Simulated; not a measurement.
**WHO (sextet): one geometry, many settings**

Aim: run WHO (sextet) at one geometry under a spread of methods and options, and see what each costs and gives.

Computed with an electronic-structure code, Gaussian basis. Level: the settings change from run to run.

31 further runs of the same task are left out: 6 for a known fault of the program, 10 that didn't finish, 15 set aside as unsound or not needed.

## 1. What is computed

The geometry is a PBE0/def2-TZVP stationary point (not a proven minimum). No spin-orbit coupling is included. Elements past krypton take def2 core potentials.

3 atoms, charge 0, spin multiplicity 6.

Atoms are counted from 1 here; the program's logs count them from 0.

Bond lengths: W1–O2 1.971 Å, W1–H3 1.725 Å. Angles: O2–W1–H3 121.7°.

## 2. CCSD/def2-mTZVP

in.yaml

```yaml
crystal:
  periodic: [false, false, false]
  atoms:
    - {symbol: W, position_ang: [0.000000, -0.016260, 0.151778]}
    - {symbol: O, position_ang: [0.000000, 0.098866, -1.815880]}
    - {symbol: H, position_ang: [0.000000, 1.396412, 1.141010]}
basis:
  gaussian: {orbitals: def2-mTZVP}
magnetization: {spin_polarized: true, initial_magnetization: 5}
hamiltonian: {xc: {name: B3LYP}}
correlation: {method: ccsd, electrons: outside_noble_gas}
```

Command:

```console
$ dft run in.yaml --threads 1 --pin off --events-out ev --progress --plain --max-ram 2393MiB
```

What it wrote:

```text
Functional definition: B3LYP
  name "B3LYP"
  cite "Stephens, Devlin, Chabalowski & Frisch, J. Phys. Chem. 98, 11623 (1994) doi:10.1021/j100096a001"
  cite "Becke, Phys. Rev. A 38, 3098 (1988) doi:10.1103/PhysRevA.38.3098"
  cite "Lee, Yang & Parr, Phys. Rev. B 37, 785 (1988) doi:10.1103/PhysRevB.37.785"
  cite "Vosko, Wilk & Nusair, Can. J. Phys. 58, 1200 (1980) doi:10.1139/p80-159"
  parameter a0 = 0.2
  parameter ax = 0.72
  parameter ac = 0.81
  exchange = (1 - a0 - ax)*slater_x + ax*b88_x + a0*exact_x
  correlation = (1 - ac)*vwn_rpa_c + ac*lyp_c
657 factors; integrals over basis functions are off by at most 2.0e-4 eV
mean field evaluation 1: about -3881.8484 eV, gradient 2.7e1 eV
mean field evaluation 2: about -3881.8629 eV, gradient 2.7e1 eV
mean field evaluation 4: about -3884.5094 eV, gradient 8.2e0 eV
mean field evaluation 8: about -3884.9169 eV, gradient 4.8e-1 eV
mean field evaluation 16: about -3884.9291 eV, gradient 1.7e-2 eV
mean field evaluation 32: about -3884.9291 eV, gradient 1.4e-6 eV
mean field evaluation 64: about -3884.9415 eV, gradient 3.9e-9 eV
mean field evaluation 96: about -3884.9382 eV, gradient 4.1e-1 eV
mean field evaluation 128: about -3884.9409 eV, gradient 1.0e-1 eV
mean field -3884.94145397 eV, -142.7689651255 hartree, gradient 2.3e-8 eV, S^2 8.760308; 10 other end points of the search recorded, 0 dependent functions left out
5 core orbitals not correlated: weight in the atoms' cores, before any rotation towards them, 0.993 or more for the frozen orbitals, at most 0.006 for the correlated occupied ones
reference -3856.93510881 eV, -141.7397509243 hartree; 9, 4 occupied and 49, 54 virtual orbitals, 657 factors
second order -6.59508406 eV of doubles, -0.50315047 eV of singles
cycle   1  -6.69047324 eV  change    3.9e-1 eV  update   1.2e-1
cycle   2  -6.99512020 eV  change   -3.0e-1 eV  update   6.5e-2
cycle   3  -7.09824430 eV  change   -1.0e-1 eV  update   1.8e-2
cycle   4  -7.11005232 eV  change   -1.2e-2 eV  update   8.8e-3
cycle   5  -7.11182630 eV  change   -1.8e-3 eV  update   5.4e-3
cycle   6  -7.11404546 eV  change   -2.2e-3 eV  update   3.0e-3
cycle   7  -7.11494982 eV  change   -9.0e-4 eV  update   2.2e-3
cycle   8  -7.11553759 eV  change   -5.9e-4 eV  update   1.8e-3
cycle   9  -7.11592589 eV  change   -3.9e-4 eV  update   1.7e-3
cycle  10  -7.11590493 eV  change    2.1e-5 eV  update   1.6e-3
cycle  11  -7.11639614 eV  change   -4.9e-4 eV  update   1.6e-3
cycle  12  -7.11657254 eV  change   -1.8e-4 eV  update   1.5e-3
cycle  13  -7.11785329 eV  change   -1.3e-3 eV  update   1.5e-3
cycle  14  -7.11870852 eV  change   -8.6e-4 eV  update   1.4e-3
cycle  15  -7.11983774 eV  change   -1.1e-3 eV  update   1.3e-3
cycle  16  -7.12056972 eV  change   -7.3e-4 eV  update   1.2e-3
cycle  17  -7.12123007 eV  change   -6.6e-4 eV  update   1.1e-3
cycle  18  -7.12276031 eV  change   -1.5e-3 eV  update   9.4e-4
cycle  19  -7.12385700 eV  change   -1.1e-3 eV  update   7.7e-4
cycle  20  -7.12481929 eV  change   -9.6e-4 eV  update   6.0e-4
cycle  21  -7.12543169 eV  change   -6.1e-4 eV  update   4.2e-4
cycle  22  -7.12550940 eV  change   -7.8e-5 eV  update   2.9e-4
cycle  23  -7.12569644 eV  change   -1.9e-4 eV  update   2.0e-4
cycle  24  -7.12588091 eV  change   -1.8e-4 eV  update   1.4e-4
cycle  25  -7.12585158 eV  change    2.9e-5 eV  update   9.5e-5
cycle  26  -7.12589196 eV  change   -4.0e-5 eV  update   6.7e-5
cycle  27  -7.12587885 eV  change    1.3e-5 eV  update   4.6e-5
cycle  28  -7.12588356 eV  change   -4.7e-6 eV  update   3.1e-5
cycle  29  -7.12589990 eV  change   -1.6e-5 eV  update   2.1e-5
cycle  30  -7.12590716 eV  change   -7.3e-6 eV  update   1.5e-5
cycle  31  -7.12591513 eV  change   -8.0e-6 eV  update   1.2e-5
cycle  32  -7.12591694 eV  change   -1.8e-6 eV  update   9.9e-6
cycle  33  -7.12592297 eV  change   -6.0e-6 eV  update   8.8e-6
cycle  34  -7.12592595 eV  change   -3.0e-6 eV  update   7.7e-6
cycle  35  -7.12593330 eV  change   -7.3e-6 eV  update   6.8e-6
cycle  36  -7.12593897 eV  change   -5.7e-6 eV  update   6.2e-6
cycle  37  -7.12594912 eV  change   -1.0e-5 eV  update   5.1e-6
cycle  38  -7.12595640 eV  change   -7.3e-6 eV  update   4.0e-6
cycle  39  -7.12596038 eV  change   -4.0e-6 eV  update   2.9e-6
Total energy: -3864.06106919 eV, -142.0016251379 hartree
```

Run time: 33 s. Hardware: 1 thread of Arm Neoverse V1, shared host.

From the report: ⟨S²⟩ of the determinant 8.760 (pure sextet: 8.75); correlation -7.1260 eV; T1 0.068; largest double amplitude 0.03. The orbitals are Kohn-Sham ones, so correlation energy and T1 don't compare with those on Hartree-Fock orbitals.

## 3. CCSD(T) on ROHF/def2-SVP

in.yaml

```yaml
crystal:
  periodic: [false, false, false]
  atoms:
    - {symbol: W, position_ang: [0.000000, -0.016260, 0.151778]}
    - {symbol: O, position_ang: [0.000000, 0.098866, -1.815880]}
    - {symbol: H, position_ang: [0.000000, 1.396412, 1.141010]}
basis:
  gaussian: {orbitals: def2-SVP}
magnetization: {spin_polarized: false, initial_magnetization: 5}
correlation: {method: ccsd_t, electrons: outside_noble_gas}
scf: {lower_state_search: full}
```

Same command.

What it wrote:

```text
Functional definition: HF
  name "HF"
  cite "Fock, Z. Phys. 61, 126 (1930) doi:10.1007/BF01340294"
  parent pbe
  exchange = exact_x
  correlation = 0
498 factors; integrals over basis functions are off by at most 9.4e-4 eV
mean field evaluation 1: about -3845.8201 eV, gradient 4.2e1 eV
mean field evaluation 2: about -3845.9499 eV, gradient 4.3e1 eV
mean field evaluation 4: about -3851.4887 eV, gradient 1.4e1 eV
mean field evaluation 8: about -3854.8544 eV, gradient 2.1e0 eV
mean field evaluation 16: about -3855.0579 eV, gradient 6.3e-1 eV
mean field evaluation 32: about -3855.1020 eV, gradient 3.2e-1 eV
mean field evaluation 64: about -3855.0856 eV, gradient 2.6e-1 eV
mean field evaluation 96: about -3855.0922 eV, gradient 3.5e-4 eV
mean field evaluation 128: about -3855.0852 eV, gradient 3.5e-1 eV
mean field evaluation 160: about -3854.9495 eV, gradient 2.9e0 eV
mean field evaluation 192: about -3853.6395 eV, gradient 4.7e-1 eV
mean field evaluation 224: about -3817.0224 eV, gradient 2.7e2 eV
mean field evaluation 256: about -3806.9199 eV, gradient 1.5e2 eV
mean field evaluation 288: about -3853.6450 eV, gradient 1.8e-3 eV
mean field evaluation 320: about -3853.5764 eV, gradient 1.4e0 eV
mean field evaluation 352: about -3833.0121 eV, gradient 2.7e2 eV
mean field evaluation 384: about -3676.3950 eV, gradient 1.7e2 eV
mean field evaluation 416: about -3828.5653 eV, gradient 9.0e1 eV
mean field evaluation 448: about -3853.6450 eV, gradient 2.8e-4 eV
mean field evaluation 480: about -3855.1220 eV, gradient 2.9e0 eV
mean field evaluation 512: about -3853.6450 eV, gradient 1.4e-2 eV
mean field evaluation 544: about -3848.4415 eV, gradient 1.7e1 eV
mean field evaluation 576: about -3854.3005 eV, gradient 7.8e-1 eV
mean field evaluation 608: about -3853.5311 eV, gradient 4.0e-2 eV
mean field evaluation 640: about -3853.6449 eV, gradient 1.2e-2 eV
mean field evaluation 672: about -3853.8883 eV, gradient 5.0e-3 eV
mean field evaluation 704: about -3853.0060 eV, gradient 7.6e-4 eV
mean field evaluation 736: about -3850.8578 eV, gradient 1.2e1 eV
mean field evaluation 768: about -3851.8644 eV, gradient 1.3e1 eV
mean field evaluation 800: about -3852.9853 eV, gradient 1.6e-4 eV
mean field evaluation 832: about -3850.8215 eV, gradient 1.0e-1 eV
mean field evaluation 864: about -3848.9172 eV, gradient 2.2e1 eV
mean field evaluation 896: about -3855.1955 eV, gradient 6.0e-4 eV
mean field evaluation 928: about -3853.6270 eV, gradient 2.8e-1 eV
mean field evaluation 960: about -3853.5061 eV, gradient 2.8e0 eV
mean field evaluation 992: about -3852.9992 eV, gradient 2.6e0 eV
mean field evaluation 1024: about -3852.9041 eV, gradient 1.4e0 eV
mean field evaluation 1056: about -3852.9621 eV, gradient 1.7e0 eV
mean field evaluation 1088: about -3852.1325 eV, gradient 2.2e0 eV
mean field evaluation 1120: about -3851.6927 eV, gradient 4.3e0 eV
mean field evaluation 1152: about -3849.8069 eV, gradient 5.9e0 eV
mean field evaluation 1184: about -3850.2246 eV, gradient 5.9e-4 eV
mean field evaluation 1216: about -3851.1945 eV, gradient 1.3e1 eV
mean field evaluation 1248: about -3852.5261 eV, gradient 8.6e-1 eV
mean field -3855.19545545 eV, -141.6758198425 hartree, gradient 1.7e-6 eV, S^2 8.750000; 25 other end points of the search recorded, 0 dependent functions left out
mean field evaluation 1280: about -3855.4695 eV, gradient 1.3e-1 eV
mean field evaluation 1312: about -3854.9593 eV, gradient 7.9e0 eV
mean field evaluation 1344: about -3855.4675 eV, gradient 7.0e-1 eV
determinant -3855.19545545 eV, -141.6758198425 hartree, with singles and doubles -3862.41527031 eV, -141.9411431448 hartree
determinant -3855.09224543 eV, -141.6720269442 hartree, with singles and doubles -3862.34285719 eV, -141.9384820117 hartree
determinant -3854.15447900 eV, -141.6375646635 hartree, with singles and doubles -3861.39907048 eV, -141.9037984897 hartree
determinant -3853.88827449 eV, -141.6277818281 hartree, with singles and doubles -3861.18236791 eV, -141.8958348174 hartree
determinant -3853.64496810 eV, -141.6188404832 hartree, with singles and doubles -3860.83688505 eV, -141.8831385565 hartree
determinant -3853.53113389 eV, -141.6146571533 hartree, with singles and doubles -3860.73660187 eV, -141.8794532174 hartree
determinant -3853.00601307 eV, -141.5953593189 hartree, with singles and doubles -3860.15297694 eV, -141.8580053967 hartree
determinant -3852.98527066 eV, -141.5945970495 hartree, with singles and doubles -3860.15523949 eV, -141.8580885442 hartree
determinant -3852.76253407 eV, -141.5864116310 hartree, with singles and doubles -3859.90201312 eV, -141.8487826466 hartree
determinant -3852.01121733 eV, -141.5588012498 hartree, with singles and doubles -3859.12986829 eV, -141.8204068477 hartree
determinant -3855.19545545 eV, -141.6758198425 hartree, with singles and doubles -3862.42177920 eV, -141.9413823421 hartree
determinant -3855.09224543 eV, -141.6720269442 hartree, with singles and doubles -3862.35265694 eV, -141.9388421459 hartree
mean field evaluation 1376: about -3855.1955 eV, gradient 1.9e-6 eV
5 core orbitals not correlated: weight in the atoms' cores, before any rotation towards them, 0.994 or more for the frozen orbitals, at most 0.004 for the correlated occupied ones
reference -3855.19545545 eV, -141.6758198425 hartree; 9, 4 occupied and 37, 42 virtual orbitals, 498 factors
second order -6.42647987 eV of doubles, -0.09374125 eV of singles
cycle   1  -7.22632291 eV  change    8.4e-7 eV  update   3.6e-6
perturbative correction -0.20018289 eV, -0.0073565856 hartree
Total energy: -3862.62196125 eV, -141.9487388967 hartree
```

It took 18 s on 1 thread of Arm Neoverse V1, shared host.

From the report: correlation -7.4265 eV; T1 0.032; largest double amplitude 0.04.

(Part 1 of 2 ends here.)
